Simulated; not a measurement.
# C₂H₇BOS: a spread of methods and bases

How do the results and run time of C₂H₇BOS respond when the settings are drawn wide?

Program: an electronic-structure code, Gaussian basis. Level of theory: the settings change from run to run. These are calculated values, not measurements.

## (1) The relaxed structure

An earlier PBE0-D4 in a triple-zeta def2 set relaxation fixed the geometry.

SMILES `COB(C)S`, 12 atoms, charge 0, spin multiplicity 1.

Atoms are counted from 1 here; the program's logs count them from 0.

Bond lengths: C1–O2 1.413 Å, C1–H6 1.090 Å, C1–H7 1.094 Å, C1–H8 1.094 Å, O2–B3 1.353 Å, B3–C4 1.566 Å, B3–S5 1.831 Å, C4–H9 1.094 Å, C4–H10 1.094 Å, C4–H11 1.092 Å, S5–H12 1.341 Å. Angles: O2–C1–H6 107.8°, O2–C1–H7 111.0°, O2–C1–H8 111.0°, H6–C1–H7 109.1°, H6–C1–H8 109.1°, H7–C1–H8 108.9°, C1–O2–B3 122.7°, O2–B3–C4 119.0°, O2–B3–S5 118.6°, C4–B3–S5 122.3°, B3–C4–H9 111.2°, B3–C4–H10 111.1°, B3–C4–H11 111.3°, H9–C4–H10 106.5°, H9–C4–H11 108.3°, H10–C4–H11 108.3°, B3–S5–H12 95.7°.

## (2) SPW92/6-31G*

Options: charge -1, multiplicity 2, relativity set to none, high accuracy.

Contents of in.yaml:

```yaml
crystal:
  periodic: [false, false, false]
  atoms:
    - {symbol: C, position_ang: [-2.030741, 0.275503, 0.265374]}
    - {symbol: O, position_ang: [-0.844709, -0.483167, 0.379116]}
    - {symbol: B, position_ang: [0.354943, -0.031531, -0.052420]}
    - {symbol: C, position_ang: [1.616934, -0.943761, 0.117486]}
    - {symbol: S, position_ang: [0.443284, 1.630575, -0.815684]}
    - {symbol: H, position_ang: [-2.845878, -0.318263, 0.677935]}
    - {symbol: H, position_ang: [-1.951320, 1.212224, 0.824826]}
    - {symbol: H, position_ang: [-2.249758, 0.505757, -0.781457]}
    - {symbol: H, position_ang: [2.088274, -1.150203, -0.848012]}
    - {symbol: H, position_ang: [2.375676, -0.454427, 0.735634]}
    - {symbol: H, position_ang: [1.357669, -1.896171, 0.583517]}
    - {symbol: H, position_ang: [1.762629, 1.598264, -1.052214]}
basis:
  gaussian: {orbitals: "6-31G*"}
total_charge: -1
magnetization: {spin_polarized: true, initial_magnetization: 1}
hamiltonian: {xc: {name: SPW92}, pseudopotentials: {relativity: none}}
accuracy: high
output: {forces: true}
```

Launch:

```console
$ dft run in.yaml --threads 4 --pin off --events-out ev --progress --plain --max-ram 10444MiB
```

The program printed (excerpt; [...] marks lines left out):

```text
Functional definition: SPW92
  name "SPW92"
  cite "Dirac, Proc. Camb. Phil. Soc. 26, 376 (1930) doi:10.1017/S0305004100016108"
  cite "Slater, Phys. Rev. 81, 385 (1951) doi:10.1103/PhysRev.81.385"
  cite "Perdew & Wang, Phys. Rev. B 45, 13244 (1992) doi:10.1103/PhysRevB.45.13244"
[...]
2169 factors; integrals over basis functions are off by at most 9.1e-9 eV
[...]
mean field -15665.30516588 eV, -575.6893465207 hartree, gradient 1.3e-8 eV, S^2 0.751466; 4 other end points of the search recorded, 0 dependent functions left out
[...]
reference -15665.30516884 eV, -575.6893466295 hartree; 25, 24 occupied and 68, 69 virtual orbitals, 2169 factors
Total energy: -15665.30516884 eV, -575.6893466295 hartree
Atom 0 at    -2.030741     0.275503     0.265374 Å, force     1.668457    -1.330373    -0.245887 eV/Å
Atom 1 at    -0.844709    -0.483167     0.379116 Å, force    -3.363023    -0.709971     0.653308 eV/Å
Atom 2 at     0.354943    -0.031531    -0.052420 Å, force     1.639637     0.376337    -0.042822 eV/Å
Atom 3 at     1.616934    -0.943761     0.117486 Å, force    -0.583700     0.721675     0.322566 eV/Å
Atom 4 at     0.443284     1.630575    -0.815684 Å, force    -1.727234     1.281346     0.383458 eV/Å
Atom 5 at    -2.845878    -0.318263     0.677935 Å, force    -0.643535    -0.529539     0.245353 eV/Å
Atom 6 at    -1.951320     1.212224     0.824826 Å, force     0.213760     0.978258     0.313247 eV/Å
Atom 7 at    -2.249758     0.505757    -0.781457 Å, force    -0.308763     0.291040    -0.469643 eV/Å
Atom 8 at     2.088274    -1.150203    -0.848012 Å, force     0.717191    -0.173532    -0.852611 eV/Å
Atom 9 at     2.375676    -0.454427     0.735634 Å, force     0.634497    -0.057131     0.356092 eV/Å
Atom 10 at     1.357669    -1.896171     0.583517 Å, force    -0.154425    -0.451004     0.252991 eV/Å
Atom 11 at     1.762629     1.598264    -1.052214 Å, force     1.907136    -0.397107    -0.916053 eV/Å
Dipole moment:    -0.281010    -0.156782     0.075741 e Å
```

Wall time 3.3 s (4 threads of AMD EPYC 9B14, shared host); peak memory 0.33 GiB.

Largest force 3.499 eV/Å, ⟨S²⟩ 0.751.

## (3) PBEsol/cc-pVTZ

This run has multiplicity 3, restricted open-shell orbitals, high accuracy, the search for lower states set to light.

in.yaml: that of step 2 with these lines changed.

```diff
@@ -16,7 +16,7 @@
 basis:
-  gaussian: {orbitals: "6-31G*"}
-total_charge: -1
-magnetization: {spin_polarized: true, initial_magnetization: 1}
-hamiltonian: {xc: {name: SPW92}, pseudopotentials: {relativity: none}}
+  gaussian: {orbitals: cc-pVTZ}
+magnetization: {spin_polarized: false, initial_magnetization: 2}
+hamiltonian: {xc: {name: PBEsol}}
 accuracy: high
+scf: {lower_state_search: light}
 output: {forces: true}
```

Same command.

The program printed (excerpt; [...] marks lines left out):

```text
Functional definition: PBEsol
  name "PBEsol"
  cite "Perdew et al., Phys. Rev. Lett. 100, 136406 (2008) doi:10.1103/PhysRevLett.100.136406"
  cite "Perdew, Burke & Ernzerhof, Phys. Rev. Lett. 77, 3865 (1996) doi:10.1103/PhysRevLett.77.3865"
  parent pbesol
[...]
4609 factors; integrals over basis functions are off by at most 2.1e-8 eV
[...]
mean field -15697.23822930 eV, -576.8628649567 hartree, gradient 5.7e-8 eV, S^2 2.000000; 9 other end points of the search recorded, 0 dependent functions left out
[...]
reference -15697.23823367 eV, -576.8628651171 hartree; 25, 23 occupied and 227, 229 virtual orbitals, 4609 factors
Total energy: -15697.23823367 eV, -576.8628651171 hartree
Atom 0 at    -2.030741     0.275503     0.265374 Å, force     0.124815    -0.495882     0.141316 eV/Å
Atom 1 at    -0.844709    -0.483167     0.379116 Å, force    -2.356990    -0.493081     0.050066 eV/Å
Atom 2 at     0.354943    -0.031531    -0.052420 Å, force     1.880349    -0.513642     0.511232 eV/Å
Atom 3 at     1.616934    -0.943761     0.117486 Å, force    -0.072351     0.607741     0.174068 eV/Å
Atom 4 at     0.443284     1.630575    -0.815684 Å, force    -2.411887     1.461059     0.253034 eV/Å
Atom 5 at    -2.845878    -0.318263     0.677935 Å, force    -0.293920    -0.267949     0.101082 eV/Å
Atom 6 at    -1.951320     1.212224     0.824826 Å, force     0.120467     0.437305     0.155241 eV/Å
Atom 7 at    -2.249758     0.505757    -0.781457 Å, force    -0.176529     0.076740    -0.259407 eV/Å
Atom 8 at     2.088274    -1.150203    -0.848012 Å, force     0.386704    -0.092973    -0.474996 eV/Å
Atom 9 at     2.375676    -0.454427     0.735634 Å, force     0.341784    -0.096171     0.183145 eV/Å
Atom 10 at     1.357669    -1.896171     0.583517 Å, force    -0.131561    -0.247087     0.124182 eV/Å
Atom 11 at     1.762629     1.598264    -1.052214 Å, force     2.589118    -0.376060    -0.958963 eV/Å
Dipole moment:    -0.289481     0.239440    -0.079232 e Å
```

Wall time 34 s (4 threads of AMD EPYC 9B14, shared host); peak memory 2 GiB.

Largest force 2.831 eV/Å, dipole 1.84 D.

## (4) revPBE0/cc-pVTZ

Options: D3(BJ) dispersion.

in.yaml: that of step 3 with these lines changed.

```diff
@@ -17,6 +17,3 @@
   gaussian: {orbitals: cc-pVTZ}
-magnetization: {spin_polarized: false, initial_magnetization: 2}
-hamiltonian: {xc: {name: PBEsol}}
-accuracy: high
-scf: {lower_state_search: light}
+hamiltonian: {xc: {name: revPBE0}, dispersion: d3bj}
 output: {forces: true}
```

Same command.

The program printed (excerpt; [...] marks lines left out):

```text
Functional definition: revPBE0
  name "revPBE0"
  cite "Zhang & Yang, Phys. Rev. Lett. 80, 890 (1998) doi:10.1103/PhysRevLett.80.890"
  cite "Adamo & Barone, J. Chem. Phys. 110, 6158 (1999) doi:10.1063/1.478522"
  cite "Perdew, Burke & Ernzerhof, Phys. Rev. Lett. 77, 3865 (1996) doi:10.1103/PhysRevLett.77.3865"
[...]
1429 factors; their error is unknown
[...]
mean field -15747.46732648 eV, -578.7087502313 hartree, gradient 3.8e-5 eV, S^2 0.000000; 0 other end points of the search recorded, 0 dependent functions left out
[...]
reference -15747.46736374 eV, -578.7087516007 hartree; 24, 24 occupied and 228, 228 virtual orbitals, 1429 factors
Total energy: -15748.00017331 eV, -578.7283319913 hartree
Atom 0 at    -2.030741     0.275503     0.265374 Å, force    -0.136470     0.077847    -0.009049 eV/Å
Atom 1 at    -0.844709    -0.483167     0.379116 Å, force     0.005843    -0.135471     0.058619 eV/Å
Atom 2 at     0.354943    -0.031531    -0.052420 Å, force    -0.003052    -0.016011     0.007151 eV/Å
Atom 3 at     1.616934    -0.943761     0.117486 Å, force     0.098872    -0.073040     0.014452 eV/Å
Atom 4 at     0.443284     1.630575    -0.815684 Å, force    -0.008851     0.126896    -0.053940 eV/Å
Atom 5 at    -2.845878    -0.318263     0.677935 Å, force     0.003550     0.005028    -0.002627 eV/Å
Atom 6 at    -1.951320     1.212224     0.824826 Å, force    -0.001005    -0.009911    -0.012876 eV/Å
Atom 7 at    -2.249758     0.505757    -0.781457 Å, force     0.004063     0.001803     0.016032 eV/Å
Atom 8 at     2.088274    -1.150203    -0.848012 Å, force    -0.006089     0.008211     0.004848 eV/Å
Atom 9 at     2.375676    -0.454427     0.735634 Å, force    -0.008117     0.002809    -0.007317 eV/Å
Atom 10 at     1.357669    -1.896171     0.583517 Å, force     0.003552     0.006517    -0.003197 eV/Å
Atom 11 at     1.762629     1.598264    -1.052214 Å, force     0.047705     0.005323    -0.012096 eV/Å
Dipole moment:    -0.020262    -0.011388     0.009616 e Å
```

Run time: 2.7 s. Hardware: 4 threads of AMD EPYC 9B14, shared host; peak memory 0.75 GiB.

Largest force 0.157 eV/Å, dipole 0.12 D.

## (5) r2SCAN50/ANO-RCC-VTZP

This run has charge -1, multiplicity 2.

in.yaml: that of step 4 with these lines changed.

```diff
@@ -16,4 +16,5 @@
 basis:
-  gaussian: {orbitals: cc-pVTZ}
-hamiltonian: {xc: {name: revPBE0}, dispersion: d3bj}
-output: {forces: true}
+  gaussian: {orbitals: ANO-RCC-VTZP}
+total_charge: -1
+magnetization: {spin_polarized: true, initial_magnetization: 1}
+hamiltonian: {xc: {name: r2SCAN50}}
```

The command is unchanged.

The program printed (excerpt; [...] marks lines left out):

```text
Functional definition: r2SCAN50
  name "r2SCAN50"
  cite "Bursch, Neugebauer, Ehlert & Grimme, J. Chem. Phys. 156, 134105 (2022) doi:10.1063/5.0086040"
  cite "Furness, Kaplan, Ning, Perdew & Sun, J. Phys. Chem. Lett. 11, 8208 (2020) doi:10.1021/acs.jpclett.0c02405"
  cite "Furness, Kaplan, Ning, Perdew & Sun, J. Phys. Chem. Lett. 11, 9248 (2020) doi:10.1021/acs.jpclett.0c03077"
  parent r2scan
[...]
1877 factors; their error is unknown
[...]
mean field -15778.22064980 eV, -579.8389140182 hartree, gradient 1.8e-5 eV, S^2 0.750407; 7 other end points of the search recorded, 0 dependent functions left out
reference -15778.22067152 eV, -579.8389148163 hartree; 25, 24 occupied and 227, 228 virtual orbitals, 1877 factors
Total energy: -15778.22067152 eV, -579.8389148163 hartree
Relativity: scalar
```

Wall time 35 s (4 threads of AMD EPYC 9B14, shared host); peak memory 1.4 GiB.

⟨S²⟩ 0.750.

## (6) HSE06/ANO-RCC-VTZP

in.yaml: that of step 5 with these lines changed.

```diff
@@ -17,4 +17,3 @@
   gaussian: {orbitals: ANO-RCC-VTZP}
-total_charge: -1
-magnetization: {spin_polarized: true, initial_magnetization: 1}
-hamiltonian: {xc: {name: r2SCAN50}}
+hamiltonian: {xc: {name: HSE06}}
+output: {forces: true}
```

The command is unchanged.

The program printed (excerpt; [...] marks lines left out):

```text
Functional definition: HSE06
  name "HSE06"
  cite "Heyd, Scuseria & Ernzerhof, J. Chem. Phys. 118, 8207 (2003) doi:10.1063/1.1564060"
  cite "Krukau, Vydrov, Izmaylov & Scuseria, J. Chem. Phys. 125, 224106 (2006) doi:10.1063/1.2404663"
  cite "Heyd & Scuseria, J. Chem. Phys. 120, 7274 (2004) doi:10.1063/1.1668634"
  cite "Ernzerhof & Perdew, J. Chem. Phys. 109, 3313 (1998) doi:10.1063/1.476928"
  cite "Perdew, Burke & Ernzerhof, Phys. Rev. Lett. 77, 3865 (1996) doi:10.1103/PhysRevLett.77.3865"
  parent pbe
[...]
  # The whole range is PBE's own exchange, as in plane waves. The composition of these papers is wPBEh.
[...]
1705 factors; their error is unknown
135 factors; integrals over basis functions are off by at most 1.0e-6 eV
[...]
Atom 2 at     0.354943    -0.031531    -0.052420 Å, force    -0.009038    -0.067062     0.031355 eV/Å
Atom 3 at     1.616934    -0.943761     0.117486 Å, force     0.010053    -0.010383     0.003227 eV/Å
Atom 4 at     0.443284     1.630575    -0.815684 Å, force    -0.002113     0.051027    -0.021284 eV/Å
Atom 5 at    -2.845878    -0.318263     0.677935 Å, force     0.023536     0.019189    -0.012557 eV/Å
Atom 6 at    -1.951320     1.212224     0.824826 Å, force    -0.004715    -0.026264    -0.013216 eV/Å
Atom 7 at    -2.249758     0.505757    -0.781457 Å, force     0.002981    -0.008423     0.028860 eV/Å
Atom 8 at     2.088274    -1.150203    -0.848012 Å, force    -0.006726     0.002457     0.023330 eV/Å
Atom 9 at     2.375676    -0.454427     0.735634 Å, force    -0.013479    -0.014381    -0.014607 eV/Å
Atom 10 at     1.357669    -1.896171     0.583517 Å, force     0.008774     0.019801    -0.009905 eV/Å
Atom 11 at     1.762629     1.598264    -1.052214 Å, force     0.003758     0.001908    -0.002226 eV/Å
Dipole moment:    -0.025347    -0.005804     0.008036 e Å
```

Run time: 8 s. Hardware: 4 threads of AMD EPYC 9B14, shared host; peak memory 1.1 GiB.

Largest force 0.075 eV/Å, dipole 0.13 D.

[end of part 1 of 2]
